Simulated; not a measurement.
This script for a relaxation followed by a look at the electronic structure of SrAg3Pd2, space group P6/mmm with the DFT code, driven from Python holds a mistake.

`srag3pd2.xyz`
```text
6
Lattice="5.54857531 0.0 0.0 -2.77428766 4.80520718 0.0 0.0 0.0 4.55615608" Properties=species:S:1:pos:R:3 pbc="T T T"
Sr    0.00000000    0.00000000    0.00000000
Ag    2.77428766    0.00000000    2.27807804
Ag   -1.38714383    2.40260359    2.27807804
Ag    1.38714383    2.40260359    2.27807804
Pd   -0.00000003    3.20347147    0.00000000
Pd    2.77428768    1.60173571    0.00000000
```

Script `pipeline_srag3pd2.py`:
```python
# -*- coding: utf-8 -*-
"""From the given cell of SrAg3Pd2 to a relaxed cell, its gap and its density of states."""

import logging
import sys

import dft as az
import numpy as np

logging.basicConfig(stream=sys.stdout, format="[%(levelname)s] %(message)s")
logger = logging.getLogger("run")
logger.setLevel(logging.INFO)


def count_gap(report):
    # lowest empty less highest filled band, counting bands; zero where they overlap
    return max(report.get("gap_by_band_count_ev") or 0.0, 0.0)


def configured(crystal, spacing):
    return (
        crystal.calculation()
        .functional(az.Functional.PBESOL)
        .pseudopotentials("paw")
        .basis(470)
        .occupations(az.OccupationsMethod.FERMI_DIRAC)
        .kpoints(spacing=spacing)
    )


def main():
    system = az.Crystal.from_extxyz("srag3pd2.xyz")

    relaxed = configured(system, 0.3).relax(cell=True, force_tolerance=0.01, max_steps=40).checkpoint(write="relax.run", compress=False).run(threads=1, backend="cpu")
    cell = np.asarray(relaxed.lattice.cell_ang)
    print("relaxed edges (A):", np.linalg.norm(cell, axis=1).round(4), " volume:", round(abs(np.linalg.det(cell)), 3), "A^3")
    for site in relaxed.lattice.sites:
        print(" ", site.symbol, np.round(site.position_frac, 4) + 0.0)

    final = az.Crystal.from_checkpoint("relax.run")
    result = configured(final, 0.22).functional("pbesol").stress().band_table().density_of_states(energy_step=0.05).run(threads=1, backend="cpu")
    summary = result.report
    dos = result.density_of_states
    logger.info(f"pressure at the relaxed cell {np.trace(summary['stress_gpa']) / 3:.3f} GPa, gap by band count {count_gap(summary):.3f} eV")
    if count_gap(summary) == 0:
        print("states/eV at the Fermi level:", round(float(np.interp(dos.fermi_ev, dos.energies_ev, dos.spin_summed_g_bin_mean_per_ev)), 3))


if __name__ == "__main__":
    main()
```

Running `python pipeline_srag3pd2.py` prints:
```text
relaxed edges (A): [5.5015 5.5015 4.4798]  volume: 117.423 A^3
  Sr [0. 0. 0.]
  Ag [0.5 0.  0.5]
  Ag [0.  0.5 0.5]
  Ag [0.5 0.5 0.5]
  Pd [0.3333 0.6667 0.    ]
  Pd [0.6667 0.3333 0.    ]
DeckWarning: crystal.checkpoint: the structure is that of relax.run, a `relax` run, at its step 4: its result, under pbesol at a charge of 0 e; 6 atoms read, 0 with a starting moment [...]
[INFO] pressure at the relaxed cell 0.055 GPa, gap by band count 0.000 eV
Traceback (most recent call last):
  File "pipeline_srag3pd2.py", line 50, in <module>
    main()
    ~~~~^^
  File "pipeline_srag3pd2.py", line 46, in main
    print("states/eV at the Fermi level:", round(float(np.interp(dos.fermi_ev, dos.energies_ev, dos.spin_summed_g_bin_mean_per_ev)), 3))
                                                                 ^^^^^^^^^^^^
AttributeError: 'builtin_function_or_method' object has no attribute 'fermi_ev'
```
(Warnings from the package without file and line, shortened.)

Why does it end like this?

The fault: a method is named but not called. The change:

```diff
--- before
+++ after
@@ -42,3 +42,3 @@
     summary = result.report
-    dos = result.density_of_states
+    dos = result.density_of_states()
     logger.info(f"pressure at the relaxed cell {np.trace(summary['stress_gpa']) / 3:.3f} GPa, gap by band count {count_gap(summary):.3f} eV")
```

The mended script runs so:

```console
$ python pipeline_srag3pd2.py
relaxed edges (A): [5.5015 5.5015 4.4798]  volume: 117.423 A^3
  Sr [0. 0. 0.]
  Ag [0.5 0.  0.5]
  Ag [0.  0.5 0.5]
  Ag [0.5 0.5 0.5]
  Pd [0.3333 0.6667 0.    ]
  Pd [0.6667 0.3333 0.    ]
DeckWarning: crystal.checkpoint: the structure is that of relax.run, a `relax` run, at its step 4: its result, under pbesol at a charge of 0 e; 6 atoms read, 0 with a starting moment [...]
[INFO] pressure at the relaxed cell 0.055 GPa, gap by band count 0.000 eV
states/eV at the Fermi level: 2.185
```
(Warnings from the package without file and line, shortened.)

No spin polarisation was allowed. For a metal this k-point mesh is coarse: on a finer one energies can move by several to tens of meV an atom and pressures by half a GPa or more, differences at one mesh by less. An absolute Fermi energy rests on an arbitrary zero of the periodic potential and has no direct meaning. A gap by band count of zero or less means overlapping bands, a metal, and at an odd count of electrons it is no gap at all. The structure comes from a database of computed cells and needn't be a stable or known phase. Levels are Kohn-Sham eigenvalues on this mesh, without spin-orbit coupling. Where the second run takes another functional or mesh than the relaxation, its pressure isn't zero; pressure is positive in compression. The computed bands are complete only to about 6.9 eV above the Fermi level; beyond that the density of states is undercounted. Finished in 43 s on 1 thread of Arm Neoverse V2, on a shared host, peak memory 0.64 GiB.
